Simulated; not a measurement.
# Cr (Im-3m): magnetic orders compared, part 2 of 2

Which of a few magnetic orders of Cr (Im-3m) is lowest at one geometry?

DFT PBE, scalar-relativistic, plane waves, PAW.

### Step 7. Relaxing the chosen order

The input, input.yaml:

```yaml
crystal:
  lattice:
    - [2.8482214444, 0.0, 0.0]
    - [0.0, 2.8482214444, 0.0]
    - [0.0, 0.0, 2.8482214444]
  atoms:
    - { symbol: Cr, position: [0.0, 0.0, 0.0], spin: 0.98 }
    - { symbol: Cr, position: [0.5, 0.5, 0.5], spin: -0.98 }
basis:
  ecutwfc: 420
  ecutrho_ratio: 4
kpoints:
  mp_grid: { grid: [16, 16, 16] }
hamiltonian:
  xc: pbe
scf:
  occupations: { method: gaussian, width: 0.05 }
  lower_state_search: "off"
output:
  forces: true
  stress: true
  eigenvalues: true
  populations: true
magnetization:
  spin_polarized: true
relax:
  f_tol: 0.01
  max_steps: 30
  cell: { stress_tol: 0.05 }
checkpoint:
  read: start.run
  write: ck
  compress: false
  write_wavefunctions: false
  write_every: 100000
```

The run starts from a saved state of the same cell, the folder start.run.

Started as:

```sh
$ dft run input.yaml --threads 2 --pin off --max-ram 5120MiB --backend cpu --events-out ev --progress --plain --runs-dir out
```

Output:

```text
Warning: checkpoint.read: spin seed differs: saved 283472bac3b3…, current 0cf41a13e5ef…; the loaded state replaces the seed-built initial guess (but the starting_ns of a DFT+U solve that opens without the state's occupation matrices), so the run may converge into the producing seed's basin, or, where the symmetry group that follows from this deck's starting moments and starting_ns does not hold the saved magnetisation, lose that magnetisation at its first build. Where atoms have moved since the state was saved, this difference can also decide whether moments are moved with them. A self-consistent run of this deck without the state starts from its starting moments and, under a DFT+U term, its starting_ns
Warning: RAYON_NUM_THREADS=2 ignored (pool sized by the plan → 2); use --threads N
Engine: dft, aarch64-unknown-linux-gnu
Pseudopotentials: kind: paw
Pseudopotential: Cr, paw, valence charge 14, recommended cutoff 420 eV (normal), Cr.paw
Functional definition: PBE
  parameter kappa = 0.804
  parameter beta = 0.06672455060314922
  exchange = pbe_x(kappa = kappa, mu = beta*pi^2/3)
  correlation = pbe_c(beta = beta)
Crystal: 2 atoms, lattice volume = 23.106 Å³
Basis set: ecut = 420 eV, 461 PW (Γ), exchange–correlation on 40×40×40 points (8 copies of the dense FFT grid, shifted against one another)
Bands: 19, of which v1, the nominal top of the filled ones, is band 14 counted from 1 (13 counted from 0)
Symmetry: 48 space group operations
Space group: Pm-3m (ITA 221), of the structure as read, at distance tolerance 2.8e-5 Å
Magnetic group: BNS 221.97 (UNI 1599), of the structure as read, at distance tolerance 2.8e-5 Å
k-points: 165 of 4096
Non-local potential: Cr, projectors of the file, l = 0: 3, l = 1: 2, l = 2: 3, l = 3: 1
PAW form: soft (Blöchl's): semilocal exchange-correlation on the pseudo side does not see the compensation charge
PAW one-centre angular grid: Cr, 590 points (default); XC on 64 Gauss nodes
Initial density: read from a saved state, or passed on in memory by an earlier SCF of this step, an earlier step, the calling program or the single point that the run made first
Stability of the state it starts from, as read at its close in the collinear treatment: not read negative (Ritz values of 1 − χ₀K, real part plus size of imaginary part, from 0.18 to 0.18, by its mixing steps under the symmetry group of the SCF that read it); its run was given moments
Starting moments: Σ|m| = 1.96 μB on 2 of 2 sites; this step starts from the density that it was given
Initial wavefunctions: pseudopotential atomic-orbital guess
Functional: x = pbe(κ = 0.804, μ = 0.2195149727645171), c = pbe(β = 0.06672455060314922)
the translation (0.5, 0.5, 0.5) carries every atom to within crystal.symmetry.tolerance of an atom of its element with the starting moment reversed, but both spin channels are solved: the run starts from a saved state that isn't shown to keep it, or this solve from the single point that its walk made first
iter 1 solved again at ethr=1.84e-8 eV; its pass at ethr=3.10e-3 eV (dr2=5.14e-6 eV) is discarded
SCF iter   1: F=—  HF=-6755.492704 eV  |F-HF|=—  |Δ(HF+E_count)|=         —  Δρ=2.34e-4 (↑2.34e-4 ↓2.34e-4)  dr2=4.72e-6  dr2_m=7.70e-6  M=0.000 μB ∫|m|=1.923 μB  β_m=0.30  ethr=1.84e-8  ⟨swp⟩=2.8  Hψ=37388  notcnv=0
preconditioner: auto → none  [metal: Δε(μ)=0.011 eV  Ē_g=4.139 eV  σ=0.050 eV  W_gap=0.12  n_scr=6 (ndim 8)  ℏωp=26.8 eV  f_vac=0.000  D(μ)=0.79/eV (n_scr^D=6)]
SCF iter   2: F=—  HF=-6755.492706 eV  |F-HF|=—  |Δ(HF+E_count)|=   1.84e-6  Δρ=1.95e-4 (↑1.95e-4 ↓1.95e-4)  dr2=1.77e-6  dr2_m=6.24e-6  M=-0.000 μB ∫|m|=1.924 μB  β_m=0.63  ethr=1.69e-8  ⟨swp⟩=2.0  Hψ=7553  notcnv=0
SCF iter   3: F=—  HF=-6755.492713 eV  |F-HF|=—  |Δ(HF+E_count)|=   7.30e-6  Δρ=1.89e-4 (↑1.89e-4 ↓1.88e-4)  dr2=6.38e-6  dr2_m=5.49e-6  M=0.000 μB ∫|m|=1.928 μB  β_m=0.64  ethr=6.30e-9  ⟨swp⟩=2.0  Hψ=10894  notcnv=0
SCF iter   4: F=—  HF=-6755.492714 eV  |F-HF|=—  |Δ(HF+E_count)|=   7.22e-7  Δρ=1.17e-4 (↑1.02e-4 ↓1.17e-4)  dr2=4.28e-7  dr2_m=2.25e-6  M=-0.000 μB ∫|m|=1.932 μB  β_m=0.30  ethr=6.30e-9  ⟨swp⟩=2.0  Hψ=10896  notcnv=0
SCF iter   5: F=—  HF=-6755.492717 eV  |F-HF|=—  |Δ(HF+E_count)|=   3.57e-6  Δρ=2.46e-4 (↑2.46e-4 ↓1.09e-4)  dr2=3.55e-5  dr2_m=1.08e-6  M=0.000 μB ∫|m|=1.935 μB  β_m=0.10  ethr=1.53e-9  ⟨swp⟩=2.4  Hψ=10070  notcnv=0  recentre
SCF iter   6: F=—  HF=-6755.492715 eV  |F-HF|=—  |Δ(HF+E_count)|=   2.24e-6  Δρ=8.42e-5 (↑7.79e-5 ↓8.42e-5)  dr2=7.41e-8  dr2_m=1.37e-6  M=-0.000 μB ∫|m|=1.934 μB  β_m=0.33  ethr=3.57e-10  ⟨swp⟩=2.0  Hψ=22431  notcnv=0
SCF iter   7: F=—  HF=-6755.492717 eV  |F-HF|=—  |Δ(HF+E_count)|=   1.57e-6  Δρ=4.54e-5 (↑3.94e-5 ↓4.54e-5)  dr2=6.60e-8  dr2_m=3.43e-7  M=-0.000 μB ∫|m|=1.939 μB  β_m=0.76  ethr=2.65e-10  ⟨swp⟩=5.0  Hψ=24769  notcnv=0
SCF iter   8: F=—  HF=-6755.492717 eV  |F-HF|=—  |Δ(HF+E_count)|=   4.56e-7  Δρ=1.96e-5 (↑1.72e-5 ↓1.96e-5)  dr2=1.03e-7  dr2_m=5.12e-8  M=-0.000 μB ∫|m|=1.943 μB  β_m=0.88  ethr=2.36e-10  ⟨swp⟩=4.9  Hψ=23099  notcnv=0
SCF iter   9: F=-6755.492717 eV  HF=-6755.492717 eV  |F-HF|=4.93e-10  |Δ(HF+E_count)|=   1.22e-7  Δρ=1.44e-6 (↑1.44e-6 ↓1.43e-6)  dr2=8.68e-10  dr2_m=1.55e-10  M=0.000 μB ∫|m|=1.943 μB  ethr=2.36e-10  ⟨swp⟩=1.2  Hψ=18536  notcnv=0
SCF 1 converged in 9 iterations: F = -6755.492717 eV  dr2 = 8.68e-10
relax step   1: F+E_penalty+E_count = -6755.49271739 eV  Δ(F+E_penalty+E_count) = +0.000e0 eV  max|allowed force component| = 1.788e-29 eV/Å  Δτ_max = 0.0000 Å  P = +3.816 GPa  Ω = 23.106 Å³  (9 SCF iters, dr2 threshold 1.00e-7 eV, accepted)
[... 17 lines left out ...]
relax step   2: F+E_penalty+E_count = -6755.49706306 eV  Δ(F+E_penalty+E_count) = -4.346e-3 eV  max|allowed force component| = 4.128e-29 eV/Å  Δτ_max = 0.0000 Å  P = +1.323 GPa  Ω = 23.390 Å³  energy of the carried Pulay correction = -1.729e-4 eV  (9 SCF iters, dr2 threshold 2.00e-7 eV, accepted)
[... 15 lines left out ...]
relax step   3: F+E_penalty+E_count = -6755.49763402 eV  Δ(F+E_penalty+E_count) = -5.710e-4 eV  max|allowed force component| = 3.418e-29 eV/Å  Δτ_max = 0.0000 Å  P = +0.072 GPa  Ω = 23.543 Å³  energy of the carried Pulay correction = -2.655e-4 eV  (9 SCF iters, dr2 threshold 2.00e-7 eV, accepted)
[... 12 lines left out ...]
relax step   4: F+E_penalty+E_count = -6755.49763079 eV  Δ(F+E_penalty+E_count) = +3.223e-6 eV  max|allowed force component| = 2.317e-30 eV/Å  Δτ_max = 0.0000 Å  P = +0.002 GPa  Ω = 23.552 Å³  energy of the carried Pulay correction = -2.708e-4 eV  (7 SCF iters, dr2 threshold 1.29e-8 eV, accepted)
[... 13 lines left out ...]
relax step   5: F+E_penalty+E_count = -6755.49791714 eV  Δ(F+E_penalty+E_count) = -2.863e-4 eV  max|allowed force component| = 4.996e-30 eV/Å  Δτ_max = 0.0000 Å  P = +0.017 GPa  Ω = 23.552 Å³  stress off target by 1.69e-2 GPa  SCF on the basis re-selected at this cell (its energy is not comparable with the rows above)  (8 SCF iters)
basis re-selected at this cell: Δ(F+E_penalty+E_count) = -2.863e-4 eV, ΔP = +0.015 GPa vs the last step (what re-selecting the basis moved, of the pressure what is left beyond the Pulay correction that the steps carried, after the strain that the cell walked since its last selection, with what the two solves' SCF thresholds leave and, on support functions, any second-order correction that the steps lacked; it is no measure of the basis error at this ecutwfc). This SCF's stress stands 1.69e-2 GPa from its target on what of the cell is left free (relax.cell.stress_tol is 5.00e-2 GPa) and its largest allowed force component is 5.00e-30 eV/Å (relax.f_tol is 1.00e-2 eV/Å): within both
SCF converged after 8 iterations
Magnetization: 0.0000 μB (14.0000 up, 14.0000 down)
Absolute magnetization: 2.1969 μB (∫|ρ↑−ρ↓|, with the PAW one-centre terms)
Spin contamination: 0.4722 ħ² per cell (⟨S²⟩ above its minimum at these occupations)
Per-site moments (μB) at R_I (Å): [(1.0246571794625954, 1.0239923486097977), (-1.0246571429842275, 1.0239923486097977)]
Free energy (F): -6755.497917 eV
Harris-Foulkes:  -6755.497917 eV  (|F-HF|=1.36e-11)
Internal energy: -6755.496875 eV  (E = F + TS)
E sigma→0 (E₀):  -6755.497396 eV
Entropy (-TS):   -0.001042 eV (-0.521 meV/atom)
Fermi energy:    18.956074 eV
--- Per-component energies (eV) ---
  E_band       = -298.705890
  E_kinetic    = 686.307481
  E_local      = -2385.496945  (includes V_loc(G=0)·N_el)
  E_nonlocal   = 157.502497
  E_hartree    = 1039.708007
  E_xc         = -280.248914
  E_vxc        = -357.553715  (∫ρ·V_xc dr)
  E_paw        = -2390.031653  (= ΣΔE_a)
  E_vpaw       = -478.881901  (= ΣTr[D̂ρ^β])
  E_aug_tail   = 0.000690  (compensation charges beyond the density's cutoff)
  E_ewald      = -3583.238039
  E_smearing   = -0.001042  (= −TS)
  E_closure    = -0.000000  (closes the sum)
  Σ components = -6755.497917   (vs F -6755.497917, Δ=0.00e0)
--- Forces (eV/Å), atoms counted from 1 ---
  atom   1  Cr     0.00000000     0.00000000     0.00000000
  atom   2  Cr    -0.00000000     0.00000000    -0.00000000
  max |Σ_I F_I| component: 8.94e-30 eV/Å
--- Stress (GPa, compression-positive) ---
        0.016933       0.000000      -0.000000
        0.000000       0.016933       0.000000
       -0.000000       0.000000       0.016933
  P = ⅓ Tr σ = 0.0169 GPa (0.169 kbar)
--- Band table (eV; the first three rows and the last of 330) ---
  k-point 0 ↑: bands = ["-53.1744", "-52.0244", "-24.4982", "-24.4982", "-24.4982", "-23.2568", "-23.2568", "-23.2568", "11.1893", "14.8214", "14.8214", "18.1168", "18.1168", "18.1168", "20.2510", "20.2510", "21.6098", "21.6098", "21.6098"]
  k-point 1 ↑: bands = ["-53.1730", "-52.0248", "-24.5014", "-24.4951", "-24.4951", "-23.2660", "-23.2592", "-23.2592", "11.2740", "14.8650", "14.8691", "18.1108", "18.1108", "18.1438", "20.1918", "20.2736", "21.4978", "21.4978", "21.5764"]
  k-point 2 ↑: bands = ["-53.1690", "-52.0258", "-24.5106", "-24.4862", "-24.4862", "-23.2922", "-23.2662", "-23.2662", "11.5245", "14.9946", "15.0038", "18.0958", "18.0958", "18.2237", "20.0172", "20.3392", "21.1972", "21.1972", "21.4783"]
  k-point 164 ↓: bands = ["-53.1064", "-52.0028", "-24.5496", "-24.5496", "-24.5496", "-23.4688", "-23.4688", "-23.4688", "16.4276", "16.4276", "16.4276", "17.1096", "17.1096", "17.1096", "20.1826", "20.1826", "21.0660", "21.0660", "29.0183"]
--- Relaxed structure (4 steps of the walk, 4 accepted, 1 SCFs on fresh bases) ---
  F+E_penalty+E_count = -6755.49791714 eV   max|allowed force component| = 4.996e-30 eV/Å   (the final SCF, on the basis selected at the relaxed cell)
  cell:  # Å, volume = 23.5519 Å³
    - [2.866435190875073, 6.419766481290785e-34, 0.0]
    - [6.419766481290785e-34, 2.866435190875073, -3.209883240645393e-35]
    - [2.5679065925163143e-34, -3.209883240645393e-35, 2.866435190875073]
  atoms:
    - { symbol: Cr, position: [-1.3523737405853227e-34, 1.6904671757303723e-35, 2.2539562343046858e-35] }
    - { symbol: Cr, position: [0.5, 0.5, 0.5] }
--- Löwdin populations: 2 sites ---
  site symbol       q [e]    m [muB]
     0     Cr     13.9004     1.1593
     1     Cr     13.9004    -1.1593
  spilling = 0.007113 (of n_electrons = 28.000000)
```

Wall time 24 s (2 threads of Arm Neoverse V2, shared host); peak memory 0.4 GiB.

The steps of the relaxation:

```
step  energy from step 1 (meV/atom)  largest force component (eV/Å)  pressure (GPa)  volume (Å³/atom)
   1                            0.0                           0.000            3.82            11.553
   2                           -2.2                           0.000            1.32            11.695
   3                           -2.5                           0.000            0.07            11.772
   4                           -2.5                           0.000            0.00            11.776
   5                           -2.6                           0.000            0.02            11.776
```

Step 1 is the start. Step 5 repeats the geometry before it on a plane-wave basis chosen anew for the final cell, which shifts the energy by -0.1 meV/atom.

In short: volume 11.776 Å³/atom, pressure 0.02 GPa, metallic, moments in the atoms' spheres Cr 1.02, -1.02 μB.

### Step 8. Summary of results

The summary covers parts 1 to 2.

| quantity | value |
| --- | --- |
| orders tried | 3 |
| lowest | antiferromagnetic, propagation vector (1, 1, 1) |
| largest moment there | 0.90 μB |
| volume in the chosen order | 11.78 Å³/atom at 0.02 GPa |

**Reading.** Of the orders that kept their pattern, the lowest is: antiferromagnetic, propagation vector (1, 1, 1). Where the order wasn't kept, moments died or turned during the run, so that row belongs to another state than the one started. Under stress at this geometry, and so lower once relaxed: antiferromagnetic, propagation vector (1, 1, 1) (3.7 GPa). Only these orders were tried, at zero temperature; the one found in experiment may not be among them. A run loses the moments it was seeded with; other starts can end magnetic.
